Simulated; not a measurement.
# ZnS: a line through an energy map, part 2 of 2

How does the energy of ZnS (P6_3mc, No. 186; 12 atoms in the cell) vary with c/a of the conventional cell at fixed volume, at shift of Zn3 along [0 0 1] = 0.185 Å?

DFT PBEsol, scalar-relativistic, plane waves, PAW. Earlier steps stand in the parts before.

### 8 Variant: occupations.method fermi_dirac, occupations.width 0.2, accuracy low

The COD entry's cell or inner coordinates are ideal or old and differ from later refinements, so a difference from it is no clean test against experiment.

The input, input.yaml:

```yaml
crystal:
  lattice:
    - [3.7852258349, 0.0, 0.0]
    - [-1.8926129174, 3.2781017321, 0.0]
    - [0.0, 0.0, 18.5748434008]
  atoms:
    - { symbol: Zn, position: [0.0, 0.0, 2.77175e-05] }
    - { symbol: Zn, position: [0.0, 0.0, 0.5000277175] }
    - { symbol: Zn, position: [0.3333333333, 0.6666666667, 0.1767974572] }
    - { symbol: Zn, position: [0.6666666667, 0.3333333333, 0.6767974572] }
    - { symbol: Zn, position: [0.6666666667, 0.3333333333, 0.333275358] }
    - { symbol: Zn, position: [0.3333333333, 0.6666666667, 0.833275358] }
    - { symbol: S, position: [0.0, 0.0, 0.1251125986] }
    - { symbol: S, position: [0.0, 0.0, 0.6251125986] }
    - { symbol: S, position: [0.3333333333, 0.6666666667, 0.2916367831] }
    - { symbol: S, position: [0.6666666667, 0.3333333333, 0.7916367831] }
    - { symbol: S, position: [0.6666666667, 0.3333333333, 0.4581259436] }
    - { symbol: S, position: [0.3333333333, 0.6666666667, 0.9581259436] }
basis:
  ecutwfc: 520.0
kpoints:
  mp_grid: { grid: [9, 9, 2] }
hamiltonian:
  xc: pbesol
scf:
  occupations: { method: fermi_dirac, width: 0.2 }
output:
  forces: true
  eigenvalues: true
  stress: true
accuracy: low
```

Command:

```sh
> dft run input.yaml --threads 4 --pin off --max-ram 8192MiB --backend cpu --events-out ev --progress --plain --runs-dir out
```

The log of the run, cut to the lines that bear on the results:

```text
Warning: RAYON_NUM_THREADS=4 ignored (pool sized by the plan → 4); use --threads N
band count auto-derived: 69 (N_el = 108.0; filled up to band 54; 66 by the electrons, moments and atoms)
[...]
Pseudopotentials: kind: paw
Pseudopotential: Zn, paw, valence charge 12, recommended cutoff 420 eV (normal), Zn.paw
Pseudopotential: S, paw, valence charge 6, recommended cutoff 420 eV (normal), S.paw
Functional definition: PBEsol
[...]
Crystal: 12 atoms, lattice volume = 230.483 Å³
Basis set: ecut = 520 eV, 6207 PW (Γ), exchange–correlation on 60×60×288 points (8 copies of the dense FFT grid, shifted against one another)
Bands: 69, of which v1, the nominal top of the filled ones, is band 54 counted from 1 (53 counted from 0)
Symmetry: 12 space group operations
Space group: P63mc (ITA 186), of the structure as read, at distance tolerance 6.1e-5 Å
k-points: 24 of 162
[...]
SCF converged after 9 iterations
Free energy (F): -25004.284654 eV
[...]
E sigma→0 (E₀):  -25004.283585 eV
Entropy (-TS):   -0.002139 eV (-0.178 meV/atom)
Fermi energy:    7.435513 eV
[...]
--- Forces (eV/Å), atoms counted from 1 ---
  atom   1  Zn     0.00000000     0.00000000     0.20379415
  atom   2  Zn    -0.00000000    -0.00000000     0.20379415
  atom   3  Zn    -0.00000000     0.00000000    -2.19900537
  atom   4  Zn     0.00000000    -0.00000000    -2.19900537
  atom   5  Zn    -0.00000000     0.00000000     0.22786004
  atom   6  Zn     0.00000000     0.00000000     0.22786004
  atom   7  S      0.00000000     0.00000000     0.49256172
  atom   8  S     -0.00000000     0.00000000     0.49256172
[...]
--- Stress (GPa, compression-positive) ---
       -0.792855       0.000000      -0.000000
       -0.000000      -0.792855      -0.000000
       -0.000000      -0.000000       3.131334
  P = ⅓ Tr σ = 0.5152 GPa (5.152 kbar)
--- Band table (eV; the first three rows and the last of 24) ---
[...]
```

It took 16 s on 4 threads of Arm Neoverse V1, shared host; peak memory 0.97 GiB.

| run | ending | energy change | pressure (GPa) | gap (eV) | force (eV/Å) | cycles | time |
| --- | --- | --- | --- | --- | --- | --- | --- |
| step 7 | converged | 0 | 0.5 | 1.92 | 2.20 | 9 | 15 s |
| variant | converged | +0.1 meV/atom (σ→0) | 0.5 | 1.92 | 2.20 | 9 | 16 s |

Changing the smearing and accuracy level leaves the energy as it was (+0.1 meV/atom).

### 9 Point (0.185 Å, 5.038)

The input, input.yaml:

```yaml
crystal:
  lattice:
    - [3.7521540119, 0.0, 0.0]
    - [-1.876077006, 3.2494606933, 0.0]
    - [0.0, 0.0, 18.9037271276]
  atoms:
    - { symbol: Zn, position: [0.0, 0.0, 2.77175e-05] }
    - { symbol: Zn, position: [0.0, 0.0, 0.5000277175] }
    - { symbol: Zn, position: [0.3333333333, 0.6666666667, 0.1767974572] }
    - { symbol: Zn, position: [0.6666666667, 0.3333333333, 0.6767974572] }
    - { symbol: Zn, position: [0.6666666667, 0.3333333333, 0.333275358] }
    - { symbol: Zn, position: [0.3333333333, 0.6666666667, 0.833275358] }
    - { symbol: S, position: [0.0, 0.0, 0.1251125986] }
    - { symbol: S, position: [0.0, 0.0, 0.6251125986] }
    - { symbol: S, position: [0.3333333333, 0.6666666667, 0.2916367831] }
    - { symbol: S, position: [0.6666666667, 0.3333333333, 0.7916367831] }
    - { symbol: S, position: [0.6666666667, 0.3333333333, 0.4581259436] }
    - { symbol: S, position: [0.3333333333, 0.6666666667, 0.9581259436] }
basis:
  ecutwfc: 520.0
kpoints:
  mp_grid: { grid: [9, 9, 2] }
hamiltonian:
  xc: pbesol
scf:
  occupations: { method: gaussian, width: 0.05 }
output:
  forces: true
  stress: true
  eigenvalues: true
```

Command:

```sh
> dft run input.yaml --threads 4 --pin off --max-ram 8192MiB --backend cpu --events-out ev --progress --plain --runs-dir out
```

The log of the run, cut to the lines that bear on the results:

```text
[...]
SCF converged after 9 iterations
Free energy (F): -25004.327061 eV
[...]
E sigma→0 (E₀):  -25004.327061 eV
Fermi energy:    7.161883 eV
[...]
--- Forces (eV/Å), atoms counted from 1 ---
  atom   1  Zn    -0.00000000    -0.00000000     0.37410982
  atom   2  Zn     0.00000000     0.00000000     0.37410982
  atom   3  Zn     0.00000000    -0.00000000    -1.82499855
  atom   4  Zn    -0.00000000     0.00000000    -1.82499855
  atom   5  Zn     0.00000000     0.00000000     0.40181585
  atom   6  Zn    -0.00000000    -0.00000000     0.40181585
  atom   7  S      0.00000000    -0.00000000     0.36798655
  atom   8  S      0.00000000     0.00000000     0.36798655
[...]
--- Stress (GPa, compression-positive) ---
        0.437591      -0.000000       0.000000
       -0.000000       0.437591       0.000000
       -0.000000       0.000000      -0.048263
  P = ⅓ Tr σ = 0.2756 GPa (2.756 kbar)
--- Band table (eV; the first three rows and the last of 24) ---
[...]
```

Wall time 15 s (4 threads of Arm Neoverse V1, shared host); peak memory 0.94 GiB.

On the map this point reads 27 meV/atom.

### 10 The run at (0.185 Å, 5.169)

input.yaml, as its differences from that of step 9:

```diff
@@ -2,5 +2,5 @@
   lattice:
-    - [3.7521540119, 0.0, 0.0]
-    - [-1.876077006, 3.2494606933, 0.0]
-    - [0.0, 0.0, 18.9037271276]
+    - [3.7202335699, 0.0, 0.0]
+    - [-1.8601167849, 3.2218167795, 0.0]
+    - [0.0, 0.0, 19.2295152993]
   atoms:
```

Command:

```sh
> dft run input.yaml --threads 4 --pin off --max-ram 8192MiB --backend cpu --events-out ev --progress --plain --runs-dir out
```

The log of the run, cut to the lines that bear on the results:

```text
Warning: RAYON_NUM_THREADS=4 ignored (pool sized by the plan → 4); use --threads N
[...]
[... 4 set-up lines as earlier in the session ...]
[...]
Crystal: 12 atoms, lattice volume = 230.483 Å³
Basis set: ecut = 520 eV, 6131 PW (Γ), exchange–correlation on 60×60×288 points (8 copies of the dense FFT grid, shifted against one another)
Bands: 66, of which v1, the nominal top of the filled ones, is band 54 counted from 1 (53 counted from 0)
[... 2 set-up lines as earlier in the session ...]
k-points: 24 of 162
[...]
SCF iter   1: F=—  HF=-25004.295425 eV  |F-HF|=—  |Δ(HF+E_count)|=         —  Δρ=5.44e-3  dr2=9.18e-2  ethr=1.77e-3  ⟨swp⟩=10.1  Hψ=7589  notcnv=0  defer=10
[...]
SCF iter   9: F=-25004.265556 eV  HF=-25004.265556 eV  |F-HF|=4.18e-9  |Δ(HF+E_count)|=   1.33e-7  Δρ=2.05e-6  dr2=9.61e-9  ethr=9.26e-11  ⟨swp⟩=9.6  Hψ=6604  notcnv=0
[...]
SCF converged after 9 iterations
Free energy (F): -25004.265556 eV
[...]
E sigma→0 (E₀):  -25004.265556 eV
Fermi energy:    7.171045 eV
[...]
--- Forces (eV/Å), atoms counted from 1 ---
  atom   1  Zn    -0.00000000     0.00000000     0.50659604
  atom   2  Zn     0.00000000    -0.00000000     0.50659604
  atom   3  Zn     0.00000000    -0.00000000    -1.52239424
  atom   4  Zn     0.00000000     0.00000000    -1.52239424
  atom   5  Zn     0.00000000    -0.00000000     0.53734119
  atom   6  Zn    -0.00000000     0.00000000     0.53734119
  atom   7  S     -0.00000000     0.00000000     0.28213185
  atom   8  S     -0.00000000    -0.00000000     0.28213185
[...]
--- Stress (GPa, compression-positive) ---
        1.711746      -0.000000       0.000000
        0.000000       1.711746       0.000000
        0.000000       0.000000      -2.757295
  P = ⅓ Tr σ = 0.2221 GPa (2.221 kbar)
--- Band table (eV; the first three rows and the last of 24) ---
[...]
```

It took 14 s on 4 threads of Arm Neoverse V1, shared host; peak memory 0.94 GiB.

That is 32 meV/atom from the zero.

### 11 Point (0.185 Å, 5.300)

input.yaml, as its differences from that of step 10:

```diff
@@ -2,5 +2,5 @@
   lattice:
-    - [3.7202335699, 0.0, 0.0]
-    - [-1.8601167849, 3.2218167795, 0.0]
-    - [0.0, 0.0, 19.2295152993]
+    - [3.6893491457, 0.0, 0.0]
+    - [-1.8446745728, 3.1950700836, 0.0]
+    - [0.0, 0.0, 19.5528126025]
   atoms:
```

Command:

```sh
> dft run input.yaml --threads 4 --pin off --max-ram 8192MiB --backend cpu --events-out ev --progress --plain --runs-dir out
```

The log of the run, cut to the lines that bear on the results:

```text
Warning: RAYON_NUM_THREADS=4 ignored (pool sized by the plan → 4); use --threads N
[...]
[... 4 set-up lines as earlier in the session ...]
[...]
Crystal: 12 atoms, lattice volume = 230.483 Å³
Basis set: ecut = 520 eV, 6133 PW (Γ), exchange–correlation on 60×60×300 points (8 copies of the dense FFT grid, shifted against one another)
Bands: 66, of which v1, the nominal top of the filled ones, is band 54 counted from 1 (53 counted from 0)
[... 2 set-up lines as earlier in the session ...]
k-points: 24 of 162
[...]
SCF iter   1: F=—  HF=-25004.144627 eV  |F-HF|=—  |Δ(HF+E_count)|=         —  Δρ=5.40e-3  dr2=9.16e-2  ethr=1.77e-3  ⟨swp⟩=9.8  Hψ=7572  notcnv=0  defer=11
[...]
SCF iter   9: F=-25004.114533 eV  HF=-25004.114533 eV  |F-HF|=2.91e-9  |Δ(HF+E_count)|=   1.32e-7  Δρ=2.04e-6  dr2=9.07e-9  ethr=9.26e-11  ⟨swp⟩=9.6  Hψ=6606  notcnv=0
[...]
SCF converged after 9 iterations
Free energy (F): -25004.114533 eV
[...]
E sigma→0 (E₀):  -25004.114533 eV
Fermi energy:    7.171207 eV
[...]
--- Forces (eV/Å), atoms counted from 1 ---
  atom   1  Zn    -0.00000000    -0.00000000     0.60861803
  atom   2  Zn     0.00000000     0.00000000     0.60861803
  atom   3  Zn     0.00000000     0.00000000    -1.28016693
  atom   4  Zn    -0.00000000    -0.00000000    -1.28016693
  atom   5  Zn     0.00000000     0.00000000     0.64189287
  atom   6  Zn    -0.00000000    -0.00000000     0.64189287
  atom   7  S     -0.00000000    -0.00000000     0.22817225
  atom   8  S      0.00000000     0.00000000     0.22817225
[...]
--- Stress (GPa, compression-positive) ---
        3.021140       0.000000       0.000000
        0.000000       3.021140       0.000000
        0.000000       0.000000      -5.059389
  P = ⅓ Tr σ = 0.3276 GPa (3.276 kbar)
--- Band table (eV; the first three rows and the last of 24) ---
[...]
```

Wall time 14 s (4 threads of Arm Neoverse V1, shared host); peak memory 0.95 GiB.

Energy on the map's scale: 45 meV/atom.

### 12 Results

The summary covers parts 1 to 2.

| c/a of the conventional cell at fixed volume | step | energy (meV/atom) | slope (meV/atom per unit) | pressure (GPa) | band gap on the k-mesh (eV) | largest force on an atom (eV/Å) |
| --- | --- | --- | --- | --- | --- | --- |
| 4.515 | 3 | 109 | −359 | 2.62 | 1.96 | 3.90 |
| 4.646 | 5 | 70 | −245 | 1.65 | 1.99 | 3.22 |
| 4.776 | 6 | 44 | −147 | 0.96 | 1.97 | 2.66 |
| 4.907 | 7 | 30 | −64 | 0.51 | 1.92 | 2.20 |
| 5.038 | 9 | 27 | 8 | 0.28 | 1.85 | 1.82 |
| 5.169 | 10 | 32 | 69 | 0.22 | 1.74 | 1.52 |
| 5.300 | 11 | 45 | 122 | 0.33 | 1.61 | 1.28 |

Energies count from the relaxed crystal. Slopes come from the forces (and the stress, where the cell changes), not from differences of energies.

| run | outcome |
| --- | --- |
| step 4, run with n_extra_bands 16 (against step 3) | 0.0 meV/atom |
| step 8, run with occupations.method fermi_dirac, occupations.width 0.2, accuracy low (against step 7) | +0.1 meV/atom |

What this shows: Along the line the energy is lowest at 5.038, 27 meV/atom from the zero. A fit to energies and slopes at the lowest point and its two neighbours puts the minimum at 5.0230, with a curvature of about 520 meV/atom per (unit)². The highest point computed, at 4.515, lies 82 meV/atom above the lowest. This is one cut through a surface in two coordinates; the map's lowest point lies off it. A rigid map gives upper bounds: relaxing the other coordinates can only lower a point.

These are semilocal Kohn-Sham gaps, which aren't the measured quantity. Such gaps usually fall short of the measured ones.
